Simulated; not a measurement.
**ZrCoF6: one candidate structure**

Aim: relax ZrCoF6 from this start, structure reported for this formula (Fm-3m, No. 225), and see where it ends.

Program: an electronic-structure code. Level of theory: DFT PBE, scalar-relativistic, plane waves, PAW. These are calculated values, not measurements.

### Step 1. The system as given

It takes space group Fm-3m (No. 225, cubic). Conventional cell: a = 7.989 Å, b = 7.989 Å, c = 7.989 Å, α = 90.00°, β = 90.00°, γ = 90.00°. Zr (site symmetry m-3m) has 6 F at 1.98 Å in its first shell of neighbours. Around Co (site symmetry m-3m) lie 6 F at 2.01 Å. F (site symmetry 4mm) is surrounded by 1 Zr at 1.98 Å and 1 Co at 2.01 Å.

Structure file:

```cif
data_structure
_symmetry_space_group_name_H-M 'Fm-3m'
_symmetry_Int_Tables_number 225
_cell_length_a 7.9890
_cell_length_b 7.9890
_cell_length_c 7.9890
_cell_angle_alpha 90.000
_cell_angle_beta 90.000
_cell_angle_gamma 90.000
_cell_volume 509.89
loop_
_atom_site_label
_atom_site_type_symbol
_atom_site_symmetry_multiplicity
_atom_site_Wyckoff_symbol
_atom_site_fract_x
_atom_site_fract_y
_atom_site_fract_z
_atom_site_occupancy
Zr1 Zr 4 b 0.50000 0.00000 0.00000 1
Co1 Co 4 a 0.00000 0.00000 0.00000 1
F1 F 24 e 0.25200 0.00000 0.00000 1
```

### Step 2. Quick check of gap, pressure and forces

The input, input.yaml:

```yaml
crystal:
  lattice:
    - [0.0, 3.9945, 3.9945]
    - [3.9945, 0.0, 3.9945]
    - [3.9945, 3.9945, 0.0]
  atoms:
    - { symbol: Zr, position: [0.5, 0.5, 0.5] }
    - { symbol: Co, position: [0.0, 0.0, 0.0], spin: 3.0 }
    - { symbol: F, position: [0.748, 0.252, 0.252] }
    - { symbol: F, position: [0.252, 0.748, 0.252] }
    - { symbol: F, position: [0.252, 0.748, 0.748] }
    - { symbol: F, position: [0.748, 0.252, 0.748] }
    - { symbol: F, position: [0.252, 0.252, 0.748] }
    - { symbol: F, position: [0.748, 0.748, 0.252] }
basis:
  ecutwfc: 420
kpoints:
  mp_grid: { grid: [4, 4, 4] }
hamiltonian:
  xc: pbe
scf:
  occupations: { method: gaussian, width: 0.1 }
  lower_state_search: "off"
output:
  forces: true
  stress: true
  eigenvalues: true
  populations: true
magnetization:
  spin_polarized: true
```

On the command line:

```console
dft run input.yaml --threads 1 --pin off --max-ram 2560MiB --backend cpu --events-out ev --progress --plain --runs-dir out
```

What it wrote, shortened:

```text
Warning: RAYON_NUM_THREADS=1 ignored (pool sized by the plan → 1); use --threads N
[...]
Pseudopotentials: kind: paw
Pseudopotential: Zr, paw, valence charge 12, recommended cutoff 420 eV (normal), Zr.paw
Pseudopotential: Co, paw, valence charge 17, recommended cutoff 420 eV (normal), Co.paw
Pseudopotential: F, paw, valence charge 7, recommended cutoff 420 eV (normal), F.paw
Functional definition: PBE
[...]
Crystal: 8 atoms, lattice volume = 127.473 Å³
Basis set: ecut = 420 eV, 2445 PW (Γ), exchange–correlation on 80×80×80 points (8 copies of the dense FFT grid, shifted against one another)
Bands: 45, of which v1, the nominal top of the filled ones, is band 36 counted from 1 (35 counted from 0)
Symmetry: 48 space group operations
Space group: Fm-3m (ITA 225), of the structure as read, at distance tolerance 5.0e-5 Å
Magnetic group: BNS 225.116 (UNI 1618), of the structure as read, at distance tolerance 5.0e-5 Å
k-points: 8 of 64
[...]
Starting moments: Σ|m| = 3 μB on 1 of 8 sites
[...]
SCF iter   1: F=—  HF=-14189.326578 eV  |F-HF|=—  |Δ(HF+E_count)|=         —  Δρ=3.18e-1 (↑1.04e-1 ↓3.18e-1)  dr2=1.77e2  dr2_m=1.65e1  M=0.061 μB ∫|m|=0.147 μB  β_m=0.30  ethr=3.10e-3  ⟨swp⟩=6.8  Hψ=2829  notcnv=0
[...]
SCF converged after 12 iterations
Magnetization: 3.0000 μB (37.0000 up, 34.0000 down)
Absolute magnetization: 3.0359 μB (∫|ρ↑−ρ↓|, with the PAW one-centre terms)
Spin contamination: 0.0076 ħ² per cell (⟨S²⟩ above its minimum at these occupations)
[...]
Free energy (F): -14167.160602 eV
[...]
E sigma→0 (E₀):  -14167.130290 eV
Entropy (-TS):   -0.060626 eV (-7.578 meV/atom)
Fermi energy:    4.290252 eV
[...]
--- Forces (eV/Å), atoms counted from 1 ---
  atom   1  Zr     0.00000000     0.00000000     0.00000000
  atom   2  Co    -0.00000000    -0.00000000     0.00000000
  atom   3  F     -0.70518058     0.00000000     0.00000000
  atom   4  F     -0.00000000    -0.70518058     0.00000000
  atom   5  F      0.70518058    -0.00000000     0.00000000
  atom   6  F      0.00000000     0.70518058    -0.00000000
  atom   7  F     -0.00000000     0.00000000    -0.70518058
  atom   8  F     -0.00000000     0.00000000     0.70518058
[...]
--- Stress (GPa, compression-positive) ---
        6.224909      -0.000000      -0.000000
       -0.000000       6.224909      -0.000000
       -0.000000       0.000000       6.224909
  P = ⅓ Tr σ = 6.2249 GPa (62.249 kbar)
--- Band table (eV; the first three rows and the last of 16) ---
[...]
--- Löwdin populations: 8 sites ---
  site symbol       q [e]    m [muB]
     0     Zr     10.2453     0.0065
     1     Co     15.6395     2.6912
     2      F      7.4823     0.0490
     3      F      7.4823     0.0490
     4      F      7.4823     0.0490
     5      F      7.4823     0.0490
     6      F      7.4823     0.0490
     7      F      7.4823     0.0490
  spilling = 0.003122 (of n_electrons = 71.000000)
```

Run time: 9.4 s. Hardware: 1 thread of Arm Neoverse V1, shared host; peak memory 0.43 GiB.

By site:

```tsv
atom	moment in the atom's sphere (μB)	Löwdin electrons
Zr1	0.01	10.25
Co2	2.57	15.64
F3	0.04	7.48
F4	0.04	7.48
F5	0.04	7.48
F6	0.04	7.48
F7	0.04	7.48
F8	0.04	7.48
```

The Löwdin counts miss 0.22 of the 71 electrons, which the atomic orbitals do not span, so they are no charges.

The probe gives pressure 6.2 GPa, largest force 0.71 eV/Å, gap on this mesh none (metal). Stress or forces are large, so a loose relaxation on a coarse mesh comes first.

### Step 3. Coarse relaxation

input.yaml, as its differences from that of step 2:

```diff
@@ -7,3 +7,3 @@
     - { symbol: Zr, position: [0.5, 0.5, 0.5] }
-    - { symbol: Co, position: [0.0, 0.0, 0.0], spin: 3.0 }
+    - { symbol: Co, position: [0.0, 0.0, 0.0], spin: 2.83 }
     - { symbol: F, position: [0.748, 0.252, 0.252] }
@@ -30 +30,6 @@
   spin_polarized: true
+relax:
+  adjacent_minimum: "off"
+  f_tol: 0.04
+  max_steps: 70
+  cell: { stress_tol: 0.4 }
```

On the command line:

```console
dft run input.yaml --threads 1 --pin off --max-ram 2560MiB --backend cpu --events-out ev --progress --plain --runs-dir out
```

What it wrote:

```text
Warning: RAYON_NUM_THREADS=1 ignored (pool sized by the plan → 1); use --threads N
Engine: dft, aarch64-unknown-linux-gnu
[... 5 set-up lines as earlier in the session ...]
  parameter kappa = 0.804
  parameter beta = 0.06672455060314922
  exchange = pbe_x(kappa = kappa, mu = beta*pi^2/3)
  correlation = pbe_c(beta = beta)
Crystal: 8 atoms, lattice volume = 127.473 Å³
Basis set: ecut = 420 eV, 2445 PW (Γ), exchange–correlation on 80×80×80 points (8 copies of the dense FFT grid, shifted against one another)
Bands: 45, of which v1, the nominal top of the filled ones, is band 36 counted from 1 (35 counted from 0)
[... 2 set-up lines as earlier in the session ...]
Magnetic group: BNS 225.116 (UNI 1618), of the structure as read, at distance tolerance 5.0e-5 Å
k-points: 8 of 64
Non-local potential: Zr, projectors of the file, l = 0: 3, l = 1: 2, l = 2: 2, l = 3: 2
Non-local potential: Co, projectors of the file, l = 0: 3, l = 1: 2, l = 2: 3, l = 3: 1
Non-local potential: F, projectors of the file, l = 0: 2, l = 1: 2, l = 2: 1
PAW form: soft (Blöchl's): semilocal exchange-correlation on the pseudo side does not see the compensation charge
PAW one-centre angular grid: Zr, 590 points (default); XC on 64 Gauss nodes
PAW one-centre angular grid: Co, 590 points (default); XC on 64 Gauss nodes
PAW one-centre angular grid: F, 110 points (default); XC on 64 Gauss nodes
Initial density: superposition of atomic densities (chi_scale 0.1, normalization cell, long waves kept (reshape's long-wave potential 0.01 eV rms))
Starting moments: Σ|m| = 2.83 μB on 1 of 8 sites
Initial wavefunctions: pseudopotential atomic-orbital guess
Functional: x = pbe(κ = 0.804, μ = 0.2195149727645171), c = pbe(β = 0.06672455060314922)
SCF iter   1: F=—  HF=-14189.583219 eV  |F-HF|=—  |Δ(HF+E_count)|=         —  Δρ=3.11e-1 (↑1.08e-1 ↓3.11e-1)  dr2=1.77e2  dr2_m=1.47e1  M=0.057 μB ∫|m|=0.138 μB  β_m=0.30  ethr=3.10e-3  ⟨swp⟩=6.7  Hψ=2832  notcnv=0
preconditioner: auto → none  [metal: Δε(μ)=0.032 eV  Ē_g=15.529 eV  σ=0.100 eV  W_gap=0.18  n_scr=26 (ndim 8)  ℏωp=25.7 eV  f_vac=0.236  D(μ)=11.03/eV (n_scr^D=136)  sad-step TF]
SCF iter   2: F=—  HF=-14168.820522 eV  |F-HF|=—  |Δ(HF+E_count)|=    2.08e1  Δρ=6.22e-2 (↑4.72e-2 ↓6.22e-2)  dr2=5.51e0  dr2_m=2.83e-1  M=3.000 μB ∫|m|=3.038 μB  β_m=0.30  ethr=3.10e-3  ⟨swp⟩=4.0  Hψ=1784  notcnv=0  defer=49
SCF iter   3: F=—  HF=-14166.907279 eV  |F-HF|=—  |Δ(HF+E_count)|=    1.91e0  Δρ=3.24e-2 (↑2.20e-2 ↓3.24e-2)  dr2=1.18e0  dr2_m=1.40e-1  M=3.000 μB ∫|m|=3.013 μB  β_m=0.30  ethr=3.10e-3  ⟨swp⟩=2.6  Hψ=1532  notcnv=0  defer=63
SCF iter   4: F=—  HF=-14166.865210 eV  |F-HF|=—  |Δ(HF+E_count)|=   4.21e-2  Δρ=1.40e-2 (↑7.89e-3 ↓1.40e-2)  dr2=5.79e-2  dr2_m=9.86e-2  M=3.000 μB ∫|m|=3.015 μB  β_m=0.30  ethr=1.66e-3  ⟨swp⟩=2.6  Hψ=1525  notcnv=0  defer=63
SCF iter   5: F=—  HF=-14167.018656 eV  |F-HF|=—  |Δ(HF+E_count)|=   1.53e-1  Δρ=1.08e-2 (↑4.63e-3 ↓1.08e-2)  dr2=2.99e-2  dr2_m=5.81e-2  M=3.000 μB ∫|m|=3.021 μB  β_m=0.30  ethr=8.15e-5  ⟨swp⟩=2.0  Hψ=1286  notcnv=0  defer=63
Mixer restart at iter 5: flushing history
spin-set hold released at iteration 5 (the charge has settled, or the pull on large starting moments outlasts its swing): the magnetisation degrees of freedom join the quasi-Newton model from the next iteration; the mixer history was flushed
SCF iter   6: F=—  HF=-14167.085538 eV  |F-HF|=—  |Δ(HF+E_count)|=   6.69e-2  Δρ=8.06e-3 (↑3.14e-3 ↓8.06e-3)  dr2=1.83e-2  dr2_m=3.08e-2  M=3.000 μB ∫|m|=3.025 μB  β_m=0.65  ethr=4.21e-5  ⟨swp⟩=2.0  Hψ=1440  notcnv=0  defer=63
SCF iter   7: F=—  HF=-14167.162540 eV  |F-HF|=—  |Δ(HF+E_count)|=   7.70e-2  Δρ=1.76e-3 (↑1.18e-3 ↓1.76e-3)  dr2=6.78e-3  dr2_m=1.74e-4  M=3.000 μB ∫|m|=3.034 μB  β_m=0.54  ethr=2.58e-5  ⟨swp⟩=2.0  Hψ=1297  notcnv=0  defer=63
SCF iter   8: F=—  HF=-14167.160971 eV  |F-HF|=—  |Δ(HF+E_count)|=   1.57e-3  Δρ=5.06e-4 (↑4.46e-4 ↓5.06e-4)  dr2=6.53e-4  dr2_m=1.62e-5  M=3.000 μB ∫|m|=3.035 μB  β_m=0.54  ethr=9.55e-6  ⟨swp⟩=2.0  Hψ=1440  notcnv=0  defer=63
SCF iter   9: F=—  HF=-14167.160862 eV  |F-HF|=—  |Δ(HF+E_count)|=   1.09e-4  Δρ=1.66e-4 (↑1.66e-4 ↓1.24e-4)  dr2=6.43e-5  dr2_m=3.50e-6  M=3.000 μB ∫|m|=3.035 μB  β_m=0.49  ethr=9.20e-7  ⟨swp⟩=2.0  Hψ=1233  notcnv=0  defer=63
SCF iter  10: F=—  HF=-14167.160602 eV  |F-HF|=—  |Δ(HF+E_count)|=   2.60e-4  Δρ=6.16e-5 (↑3.09e-5 ↓6.16e-5)  dr2=5.26e-6  dr2_m=1.23e-6  M=3.000 μB ∫|m|=3.036 μB  β_m=0.50  ethr=9.06e-8  ⟨swp⟩=2.0  Hψ=1033  notcnv=0  defer=63
SCF iter  11: F=—  HF=-14167.160602 eV  |F-HF|=—  |Δ(HF+E_count)|=   4.04e-7  Δρ=2.32e-5 (↑1.75e-5 ↓2.32e-5)  dr2=3.37e-7  dr2_m=3.81e-7  M=3.000 μB ∫|m|=3.036 μB  β_m=0.75  ethr=7.41e-9  ⟨swp⟩=2.0  Hψ=1091  notcnv=0  defer=63
SCF iter  12: F=-14167.160602 eV  HF=-14167.160602 eV  |F-HF|=6.83e-8  |Δ(HF+E_count)|=   2.98e-7  Δρ=8.69e-6 (↑2.51e-6 ↓8.69e-6)  dr2=9.62e-8  dr2_m=2.12e-8  M=3.000 μB ∫|m|=3.036 μB  ethr=1.41e-10  ⟨swp⟩=11.8  Hψ=3428  notcnv=0
SCF 1 converged in 12 iterations: F = -14167.160602 eV  dr2 = 9.62e-8
relax step   1: F+E_penalty+E_count = -14167.16060241 eV  Δ(F+E_penalty+E_count) = +0.000e0 eV  max|allowed force component| = 7.052e-1 eV/Å  Δτ_max = 0.0000 Å  P = +6.225 GPa  Ω = 127.473 Å³  (12 SCF iters, dr2 threshold 1.00e-7 eV, accepted)
[... from here on, the SCF cycles and remarks between the steps are left out ...]
relax step   2: F+E_penalty+E_count = -14167.27402648 eV  Δ(F+E_penalty+E_count) = -1.134e-1 eV  max|allowed force component| = 9.230e-2 eV/Å  Δτ_max = 0.0151 Å  P = +0.583 GPa  Ω = 132.595 Å³  energy of the carried Pulay correction = -1.872e-2 eV  (9 SCF iters, dr2 threshold 8.00e-7 eV, accepted)
relax step   3: F+E_penalty+E_count = -14167.27436529 eV  Δ(F+E_penalty+E_count) = -3.388e-4 eV  max|allowed force component| = 4.637e-2 eV/Å  Δτ_max = 0.0031 Å  P = +0.143 GPa  Ω = 133.339 Å³  energy of the carried Pulay correction = -2.138e-2 eV  (6 SCF iters, dr2 threshold 8.00e-7 eV, accepted)
relax step   4: F+E_penalty+E_count = -14167.27356397 eV  Δ(F+E_penalty+E_count) = +8.013e-4 eV  max|allowed force component| = 4.459e-3 eV/Å  Δτ_max = 0.0026 Å  P = -0.006 GPa  Ω = 133.699 Å³  energy of the carried Pulay correction = -2.266e-2 eV  (6 SCF iters, dr2 threshold 1.34e-7 eV, accepted)
relax step   5: F+E_penalty+E_count = -14167.30485177 eV  Δ(F+E_penalty+E_count) = -3.129e-2 eV  max|allowed force component| = 3.218e-3 eV/Å  Δτ_max = 0.0000 Å  P = +0.432 GPa  Ω = 133.699 Å³  stress off target by 4.32e-1 GPa  SCF on the basis re-selected at this cell (its energy is not comparable with the rows above)  (7 SCF iters)
relax step   6: F+E_penalty+E_count = -14167.30367747 eV  Δ(F+E_penalty+E_count) = +1.174e-3 eV  max|allowed force component| = 2.327e-3 eV/Å  Δτ_max = 0.0012 Å  P = +0.063 GPa  Ω = 134.290 Å³  energy of the carried Pulay correction = -2.062e-3 eV  (5 SCF iters, dr2 threshold 4.66e-7 eV, accepted)
relax step   7: F+E_penalty+E_count = -14167.30575466 eV  Δ(F+E_penalty+E_count) = -2.077e-3 eV  max|allowed force component| = 2.339e-3 eV/Å  Δτ_max = 0.0000 Å  P = +0.076 GPa  Ω = 134.290 Å³  stress off target by 7.60e-2 GPa  SCF on the basis re-selected at this cell (its energy is not comparable with the rows above)  (7 SCF iters)
basis re-selected at this cell: Δ(F+E_penalty+E_count) = -2.077e-3 eV, ΔP = +0.013 GPa vs the last step (what re-selecting the basis moved, of the pressure what is left beyond the Pulay correction that the steps carried, after the strain that the cell walked since its last selection, with what the two solves' SCF thresholds leave and, on support functions, any second-order correction that the steps lacked; it is no measure of the basis error at this ecutwfc). This SCF's stress stands 7.60e-2 GPa from its target on what of the cell is left free (relax.cell.stress_tol is 4.00e-1 GPa) and its largest allowed force component is 2.34e-3 eV/Å (relax.f_tol is 4.00e-2 eV/Å): within both
SCF converged after 7 iterations
an eigenvalue changed by more than its tolerance at an iteration that met the thresholds in force, so the SCF went on 2 times, its first undamped step at iteration 5: the last check found none over its tolerance
Magnetization: 3.0000 μB (37.0000 up, 34.0000 down)
Absolute magnetization: 3.0350 μB (∫|ρ↑−ρ↓|, with the PAW one-centre terms)
Spin contamination: 0.0079 ħ² per cell (⟨S²⟩ above its minimum at these occupations)
Per-site moments (μB) at R_I (Å): [(0.00875346850640452, 0.8350225294506142), (2.588183152302101, 0.841575684420214), (0.03897471809114756, 0.8350225294506144), (0.03897471809114758, 0.8350225294506144), (0.03897471809114765, 0.8350225294506147), (0.03897471809114771, 0.8350225294506147), (0.03897471809114759, 0.8350225294506142), (0.03897471809114763, 0.8350225294506147)]
Free energy (F): -14167.305755 eV
Harris-Foulkes:  -14167.305755 eV  (|F-HF|=7.64e-11)
Internal energy: -14167.242997 eV  (E = F + TS)
E sigma→0 (E₀):  -14167.274376 eV
Entropy (-TS):   -0.062757 eV (-7.845 meV/atom)
Fermi energy:    3.663568 eV
--- Per-component energies (eV) ---
  E_band       = -1035.642382
  E_kinetic    = 2007.643062
  E_local      = -10427.610310  (includes V_loc(G=0)·N_el)
  E_nonlocal   = 983.752208
  E_hartree    = 4184.282575
  E_xc         = -792.845634
  E_vxc        = -1000.518859  (∫ρ·V_xc dr)
  E_paw        = -5674.721437  (= ΣΔE_a)
  E_vpaw       = -967.486178  (= ΣTr[D̂ρ^β])
  E_aug_tail   = 0.012857  (compensation charges beyond the density's cutoff)
  E_ewald      = -4447.756319
  E_smearing   = -0.062757  (= −TS)
  E_closure    = 0.000000  (closes the sum)
  Σ components = -14167.305755   (vs F -14167.305755, Δ=0.00e0)
--- Forces (eV/Å), atoms counted from 1 ---
  atom   1  Zr     0.00000000    -0.00000000     0.00000000
  atom   2  Co    -0.00000000     0.00000000    -0.00000000
  atom   3  F     -0.00233902     0.00000000    -0.00000000
  atom   4  F     -0.00000000    -0.00233902    -0.00000000
  atom   5  F      0.00233902     0.00000000     0.00000000
  atom   6  F      0.00000000     0.00233902     0.00000000
  atom   7  F     -0.00000000    -0.00000000    -0.00233902
  atom   8  F      0.00000000     0.00000000     0.00233902
  max |Σ_I F_I| component: 6.22e-18 eV/Å
--- Stress (GPa, compression-positive) ---
        0.076015      -0.000000      -0.000000
       -0.000000       0.076015      -0.000000
       -0.000000      -0.000000       0.076015
  P = ⅓ Tr σ = 0.0760 GPa (0.760 kbar)
--- Band table (eV; the first three rows and the last of 16) ---
  k-point 0 ↑: bands = ["-93.1738", "-56.4552", "-56.4552", "-56.4552", "-46.3483", "-24.8718", "-24.8718", "-24.8718", "-20.2980", "-20.0456", "-20.0456", "-19.2709", "-19.2709", "-19.2709", "-3.8650", "-3.6951", "-3.6951", "-2.5210", "-2.5210", "-2.5210", "-2.1359", "-2.1359", "-2.1359", "-0.8225", "-0.8225", "-0.8225", "-0.7845", "-0.7845", "-0.7845", "-0.2335", "-0.2335", "-0.2335", "1.4143", "1.4143", "1.4143", "1.6855", "1.6855", "6.7866", "6.7866", "6.7866", "7.2469", "10.6604", "10.6604", "11.7674", "12.4281"]
[... 3 lines left out ...]
--- Relaxed structure (5 steps of the walk, 5 accepted, 2 SCFs on fresh bases) ---
  F+E_penalty+E_count = -14167.30575466 eV   max|allowed force component| = 2.339e-3 eV/Å   (the final SCF, on the basis selected at the relaxed cell)
  cell:  # Å, volume = 134.2905 Å³
    - [-2.9497426903595107e-34, 4.064480518474737, 4.064480518474737]
    - [4.064480518474737, -3.1567422303137983e-34, 4.064480518474737]
    - [4.064480518474737, 4.064480518474737, 1.1623817450043066e-34]
  atoms:
    - { symbol: Zr, position: [0.49999999999999994, 0.49999999999999994, 0.49999999999999994] }
    - { symbol: Co, position: [3.392796884733704e-20, 3.3927968847337175e-20, -7.464153146414158e-20] }
    - { symbol: F, position: [0.7490228495242055, 0.2509771504757944, 0.25097715047579433] }
    - { symbol: F, position: [0.2509771504757944, 0.7490228495242055, 0.25097715047579433] }
    - { symbol: F, position: [0.2509771504757944, 0.7490228495242055, 0.7490228495242055] }
    - { symbol: F, position: [0.7490228495242055, 0.2509771504757944, 0.7490228495242055] }
    - { symbol: F, position: [0.2509771504757944, 0.2509771504757944, 0.7490228495242055] }
    - { symbol: F, position: [0.7490228495242055, 0.7490228495242055, 0.2509771504757944] }
--- Löwdin populations: 8 sites ---
  site symbol       q [e]    m [muB]
     0     Zr     10.1939     0.0073
     1     Co     15.6256     2.7038
     2      F      7.4933     0.0467
     3      F      7.4933     0.0467
     4      F      7.4933     0.0467
     5      F      7.4933     0.0467
     6      F      7.4933     0.0467
     7      F      7.4933     0.0467
  spilling = 0.003111 (of n_electrons = 71.000000)
```

Run time: 50 s. Hardware: 1 thread of Arm Neoverse V1, shared host; peak memory 0.47 GiB.

Step by step:

```csv
step,energy from step 1 (eV/cell),largest force component (eV/Å),pressure (GPa),volume (Å³)
1,0.0000,0.7052,6.22,127.47
2,-0.1134,0.0923,0.58,132.59
3,-0.1138,0.0464,0.14,133.34
4,-0.1130,0.0045,-0.01,133.70
5,-0.1442,0.0032,0.43,133.70
6,-0.1431,0.0023,0.06,134.29
7,-0.1452,0.0023,0.08,134.29
```

Step 1 is the start. Steps 5, 7 each repeat the geometry before them on a plane-wave basis chosen anew, so the energy can jump there without any move.

Lengths and angles in the start's conventional setting:

|  | before | after | change |
| --- | --- | --- | --- |
| a (Å) | 7.989 | 8.129 | +1.8 % |
| b (Å) | 7.989 | 8.129 | +1.8 % |
| c (Å) | 7.989 | 8.129 | +1.8 % |
| volume (Å³/atom) | 15.93 | 16.79 | +5.3 % |
| shortest distance (Å) | 1.981 | 2.024 | +2.2 % |
| space group (0.01 Å) | Fm-3m | Fm-3m | same |

The run keeps the 48 symmetry operations of the start, so it could not have lowered the symmetry.

By site:

```tsv
atom	moment in the atom's sphere (μB)	Löwdin electrons
Zr1	0.01	10.19
Co2	2.59	15.63
F3	0.04	7.49
F4	0.04	7.49
F5	0.04	7.49
F6	0.04	7.49
F7	0.04	7.49
F8	0.04	7.49
```

The Löwdin counts miss 0.22 of the 71 electrons, which the atomic orbitals do not span, so they are no charges.

(Part 1 of 2 ends here.)
